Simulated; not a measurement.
# H₄NO₃V: single points with varied inputs, part 2 of 2

Gaussian basis; the settings change from run to run. Earlier steps stand in the parts before.

### 8 B97M-V/def2-TZVP

File in.yaml:

```yaml
crystal:
  periodic: [false, false, false]
  atoms:
    - {symbol: N, position_ang: [-0.619276, -0.376135, -1.211204]}
    - {symbol: V, position_ang: [0.535302, 0.259418, 0.045995]}
    - {symbol: O, position_ang: [1.705648, 0.928259, -0.727543]}
    - {symbol: O, position_ang: [1.171636, -1.065017, 1.047917]}
    - {symbol: O, position_ang: [-0.279238, 1.463340, 1.071719]}
    - {symbol: H, position_ang: [-1.350330, -1.048439, -1.026685]}
    - {symbol: H, position_ang: [-0.488262, -0.234663, -2.201485]}
    - {symbol: H, position_ang: [0.641291, -1.416711, 1.768411]}
    - {symbol: H, position_ang: [-1.228271, 1.443746, 1.215676]}
basis:
  gaussian: {orbitals: def2-TZVP}
hamiltonian: {xc: {name: B97M-V}}
output: {forces: true}
```

Started as:

```sh
$ dft run in.yaml --threads 4 --pin off --events-out ev --progress --plain --max-ram 10444MiB
```

Log:

```text
Functional definition: B97M-V
  name "B97M-V"
  cite "Mardirossian & Head-Gordon, J. Chem. Phys. 142, 074111 (2015) doi:10.1063/1.4907719"
  cite "Becke, J. Chem. Phys. 107, 8554 (1997) doi:10.1063/1.475007"
  cite "Vydrov & Van Voorhis, J. Chem. Phys. 133, 244103 (2010) doi:10.1063/1.3521275"
  # Of w^i u^j: cxij and so on, Table III.
  parameter cx00 = 1.000
  parameter cx01 = 1.308
  parameter cx02 = 1.901
  parameter cx10 = 0.416
  parameter cx11 = 3.070
  parameter css00 = 1.000
  parameter css02 = -1.855
  parameter css10 = -5.668
  parameter css32 = -20.497
  parameter css42 = -20.364
  parameter cos00 = 1.000
  parameter cos01 = 1.573
  parameter cos03 = -6.298
  parameter cos10 = 2.535
  parameter cos32 = -6.427
  parameter b = 6.0
  parameter c = 0.01
  gx(w, u) = cx00 + cx01*u + cx02*u^2 + (cx10 + cx11*u)*w
  gss(w, u) = css00 + css02*u^2 + css10*w + (css32*w^3 + css42*w^4)*u^2
  gos(w, u) = cos00 + cos01*u + cos03*u^3 + cos10*w + cos32*w^3*u^2
  exchange = spin_sum(e_x_unif_s*gx(b97_w, b97_u_x))
  correlation = spin_sum(e_c_pw_mod_same_spin*gss(b97_w, b97_u_same))
      + integral(e_c_pw_mod_opposite_spin*gos(b97_w_opposite, b97_u_opposite)) + vv10(b, c)
1218 factors; their error is unknown
mean field evaluation 1: about -33359.1691 eV, gradient 1.2e2 eV
mean field evaluation 2: about -32888.6666 eV, gradient 5.7e2 eV
mean field evaluation 4: about -33361.9570 eV, gradient 1.2e2 eV
mean field evaluation 8: about -33383.1751 eV, gradient 2.3e0 eV
mean field evaluation 16: about -33383.1759 eV, gradient 1.6e-2 eV
mean field -33383.17586082 eV, -1226.8090849558 hartree, gradient 2.9e-5 eV, S^2 0.000000; 0 other end points of the search recorded, 0 dependent functions left out
the calculation of the forces begins
reference -33383.17592501 eV, -1226.8090873148 hartree; 29, 29 occupied and 164, 164 virtual orbitals, 1218 factors
Total energy: -33383.17592501 eV, -1226.8090873148 hartree
Atom 0 at    -0.619276    -0.376135    -1.211204 Å, force    -0.253159    -0.140567    -0.296257 eV/Å
Atom 1 at     0.535302     0.259418     0.045995 Å, force    -0.480152    -0.252251     0.337305 eV/Å
Atom 2 at     1.705648     0.928259    -0.727543 Å, force     0.647358     0.360615    -0.384493 eV/Å
Atom 3 at     1.171636    -1.065017     1.047917 Å, force     0.132178    -0.232905     0.206358 eV/Å
Atom 4 at    -0.279238     1.463340     1.071719 Å, force    -0.158855     0.233908     0.172128 eV/Å
Atom 5 at    -1.350330    -1.048439    -1.026685 Å, force     0.097658     0.090146    -0.097498 eV/Å
Atom 6 at    -0.488262    -0.234663    -2.201485 Å, force    -0.068766    -0.073111     0.146556 eV/Å
Atom 7 at     0.641291    -1.416711     1.768411 Å, force     0.009475     0.043013    -0.067038 eV/Å
Atom 8 at    -1.228271     1.443746     1.215676 Å, force     0.074265    -0.028848    -0.017061 eV/Å
Dipole moment:    -0.932304    -0.438669     0.046709 e Å
```

Run time: 6 s. Hardware: 4 threads of AMD EPYC 7B13, shared host.

Largest force 0.835 eV/Å, dipole 4.95 D.

### 9 LC-wPBE/def2-SVP

Set apart from the defaults: a point charge of 1.00 e beside it, the search for lower states set to off.

Changes to in.yaml since step 8:

```diff
@@ -13,4 +13,5 @@
 basis:
-  gaussian: {orbitals: def2-TZVP}
-hamiltonian: {xc: {name: B97M-V}}
+  gaussian: {orbitals: def2-SVP, point_charges: [{charge: 1.00, position_ang: [5.724, 0.569, 0.378]}]}
+hamiltonian: {xc: {name: LC-wPBE}}
+scf: {lower_state_search: off}
 output: {forces: true}
```

The command is unchanged.

Log:

```text
Functional definition: LC-wPBE
  name "LC-wPBE"
  cite "Vydrov & Scuseria, J. Chem. Phys. 125, 234109 (2006) doi:10.1063/1.2409292"
  cite "Heyd & Scuseria, J. Chem. Phys. 120, 7274 (2004) doi:10.1063/1.1668634"
  cite "Ernzerhof & Perdew, J. Chem. Phys. 109, 3313 (1998) doi:10.1063/1.476928"
  cite "Perdew, Burke & Ernzerhof, Phys. Rev. Lett. 77, 3865 (1996) doi:10.1103/PhysRevLett.77.3865"
  parent pbe
  parameter omega = 0.4/bohr
  exchange = pbe_x_sr(omega) + exact_x_lr(omega)
  correlation = pbe_c
these checks for a lower state are left out or cut short: stability, starts, cluster_reference, orbital_swaps, neighbouring_geometries, increment
1215 factors; their error is unknown
304 factors; integrals over basis functions are off by at most 1.3e-5 eV
mean field evaluation 1: about -33345.3540 eV, gradient 1.1e2 eV
mean field evaluation 2: about -33049.8595 eV, gradient 4.3e2 eV
mean field evaluation 4: about -33367.7730 eV, gradient 2.7e1 eV
mean field evaluation 8: about -33368.9441 eV, gradient 1.7e-1 eV
mean field evaluation 16: about -33368.8964 eV, gradient 1.3e-3 eV
mean field -33368.89636760 eV, -1226.2843232590 hartree, gradient 7.8e-6 eV, S^2 0.000000; 0 other end points of the search recorded, 0 dependent functions left out
the calculation of the forces begins
reference -33368.89636762 eV, -1226.2843232596 hartree; 29, 29 occupied and 78, 78 virtual orbitals, 1215 factors
Total energy: -33368.89636762 eV, -1226.2843232596 hartree
Atom 0 at    -0.619276    -0.376135    -1.211204 Å, force     0.864936     0.409877     0.892811 eV/Å
Atom 1 at     0.535302     0.259418     0.045995 Å, force    -0.264425     0.370196    -0.466918 eV/Å
Atom 2 at     1.705648     0.928259    -0.727543 Å, force    -0.606514    -0.532121     0.697785 eV/Å
Atom 3 at     1.171636    -1.065017     1.047917 Å, force     0.092172     0.619775    -0.463611 eV/Å
Atom 4 at    -0.279238     1.463340     1.071719 Å, force     0.793185    -0.686712    -0.592497 eV/Å
Atom 5 at    -1.350330    -1.048439    -1.026685 Å, force    -0.274775    -0.200897     0.106659 eV/Å
Atom 6 at    -0.488262    -0.234663    -2.201485 Å, force     0.032170     0.099449    -0.354977 eV/Å
Atom 7 at     0.641291    -1.416711     1.768411 Å, force    -0.147417    -0.131667     0.156445 eV/Å
Atom 8 at    -1.228271     1.443746     1.215676 Å, force    -0.293307     0.047632     0.061886 eV/Å
Dipole moment:    -1.167994    -0.476151     0.034355 e Å
Checks for a lower state left out: stability, starts, cluster_reference, orbital_swaps, neighbouring_geometries, increment
```

It took 1.1 s on 4 threads of AMD EPYC 7B13, shared host.

Largest force 1.309 eV/Å, dipole 6.06 D.

### 10 B2PLYP/ANO-RCC-VTZP

Set apart from the defaults: high accuracy, the search for lower states set to light.

Changes to in.yaml since step 9:

```diff
@@ -13,5 +13,6 @@
 basis:
-  gaussian: {orbitals: def2-SVP, point_charges: [{charge: 1.00, position_ang: [5.724, 0.569, 0.378]}]}
-hamiltonian: {xc: {name: LC-wPBE}}
-scf: {lower_state_search: off}
+  gaussian: {orbitals: ANO-RCC-VTZP}
+hamiltonian: {xc: {name: B2PLYP}}
+accuracy: high
+scf: {lower_state_search: light}
 output: {forces: true}
```

The command is unchanged.

Log:

```text
Functional definition: B2PLYP
  name "B2PLYP"
  cite "Grimme, J. Chem. Phys. 124, 034108 (2006) doi:10.1063/1.2148954"
  cite "Becke, Phys. Rev. A 38, 3098 (1988) doi:10.1103/PhysRevA.38.3098"
  cite "Lee, Yang & Parr, Phys. Rev. B 37, 785 (1988) doi:10.1103/PhysRevB.37.785"
  parameter a = 0.53
  parameter c = 0.27
  exchange = (1 - a)*b88_x + a*exact_x
  correlation = (1 - c)*lyp_c + c*(mp2_os + mp2_ss)
4618 factors; integrals over basis functions are off by at most 3.8e-9 eV
mean field evaluation 1: about -33495.6878 eV, gradient 1.2e2 eV
mean field evaluation 2: about -33495.9566 eV, gradient 1.2e2 eV
mean field evaluation 4: about -33510.9604 eV, gradient 6.2e1 eV
mean field evaluation 8: about -33517.2224 eV, gradient 6.8e-1 eV
mean field evaluation 16: about -33517.2702 eV, gradient 9.5e-3 eV
mean field evaluation 32: about -33517.2702 eV, gradient 9.3e-8 eV
mean field -33517.27016561 eV, -1231.7369597643 hartree, gradient 6.7e-8 eV, S^2 0.000000; 1 other end points of the search recorded, 0 dependent functions left out
9 core orbitals not correlated: weight in the atoms' cores, before any rotation towards them, 1.000 or more for the frozen orbitals, at most 0.000 for the correlated occupied ones
reference -33517.27020243 eV, -1231.7369611175 hartree; 20, 20 occupied and 206, 206 virtual orbitals, 4618 factors
second order -56.99751676 eV of doubles, -0.00000000 eV of singles
the calculation of the forces begins
mean field evaluation 64: about -33516.9304 eV, gradient 1.8e0 eV
Total energy: -33532.65953195 eV, -1232.3025085464 hartree
Relativity: scalar
Atom 0 at    -0.619276    -0.376135    -1.211204 Å, force    -0.279140    -0.185077    -0.583146 eV/Å
Atom 1 at     0.535302     0.259418     0.045995 Å, force    -1.688892    -0.958799     1.128600 eV/Å
Atom 2 at     1.705648     0.928259    -0.727543 Å, force     1.971878     1.118711    -1.327761 eV/Å
Atom 3 at     1.171636    -1.065017     1.047917 Å, force     0.434558    -0.532385     0.378784 eV/Å
Atom 4 at    -0.279238     1.463340     1.071719 Å, force    -0.250166     0.625128     0.387603 eV/Å
Atom 5 at    -1.350330    -1.048439    -1.026685 Å, force    -0.029457     0.004588    -0.023122 eV/Å
Atom 6 at    -0.488262    -0.234663    -2.201485 Å, force    -0.066900    -0.036219    -0.040276 eV/Å
Atom 7 at     0.641291    -1.416711     1.768411 Å, force    -0.034259    -0.046266     0.037627 eV/Å
Atom 8 at    -1.228271     1.443746     1.215676 Å, force    -0.057621     0.010320     0.041691 eV/Å
Dipole moment:    -0.836476    -0.388120    -0.042000 e Å
```

Wall time 4.6 min (4 threads of AMD EPYC 7B13, shared host); peak memory 2.5 GiB.

Largest force 2.627 eV/Å, dipole 4.43 D.

### 11 All runs side by side

| level | charge | multiplicity | geometry | functions | energy (eV) | time |
| --- | --- | --- | --- | --- | --- | --- |
| r2SCANh/x2c-TZVPPall | 0 | 3 | relaxed | 244 | -33531.843 | 33 s |
| LC-wPBE/def2-TZVPD | 1 | 2 | relaxed | 241 | -33371.029 | 9 s |
| PBE-QIDH/6-31G | 0 | 1 | relaxed | 73 | -33358.283 | 2.3 s |
| PBE/def2-mTZVP | 1 | 2 | relaxed | 136 | -33367.919 | 13 s |
| r2SCAN/cc-pVTZ-DK | 0 | 1 | relaxed | 244 | -33536.858 | 8.5 s |
| PBE0/ANO-RCC-VTZP | 0 | 1 | relaxed | 235 | -33527.172 | 17 s |
| B97M-V/def2-TZVP | 0 | 1 | relaxed | 193 | -33383.176 | 6 s |
| LC-wPBE/def2-SVP | 0 | 1 | relaxed, point charge | 107 | -33368.896 | 1.1 s |
| B2PLYP/ANO-RCC-VTZP | 0 | 1 | relaxed | 235 | -33532.660 | 4.6 min |

### 12 Results

The summary covers parts 1 to 2.

| quantity | value |
| --- | --- |
| runs | 9 |
| quickest | LC-wPBE/def2-SVP, 1.1 s |
| slowest | B2PLYP/ANO-RCC-VTZP, 4.6 min |
| spread of total energies, same state and geometry | 178.6 eV |
| dipole, same state and geometry | 4.43 to 4.95 D |

In words: Run time spans a factor of 248, from LC-wPBE/def2-SVP to B2PLYP/ANO-RCC-VTZP. The jobs differ in tasks and options as well as level. The totals spread over 179 eV; they can't be compared across methods or bases. Some of these runs are scalar-relativistic and others not, which shifts the totals of all-electron atoms past neon by several eV an atom and more; core potentials, where a basis has them, take the core out of the total altogether. At the PBE0-D4/def2-TZVP geometry and in the same state, the sound runs without point charges leave forces up to 2.63 eV/Å (B2PLYP/ANO-RCC-VTZP). At that geometry and state the dipole changes by 12 % between the lowest and highest value.
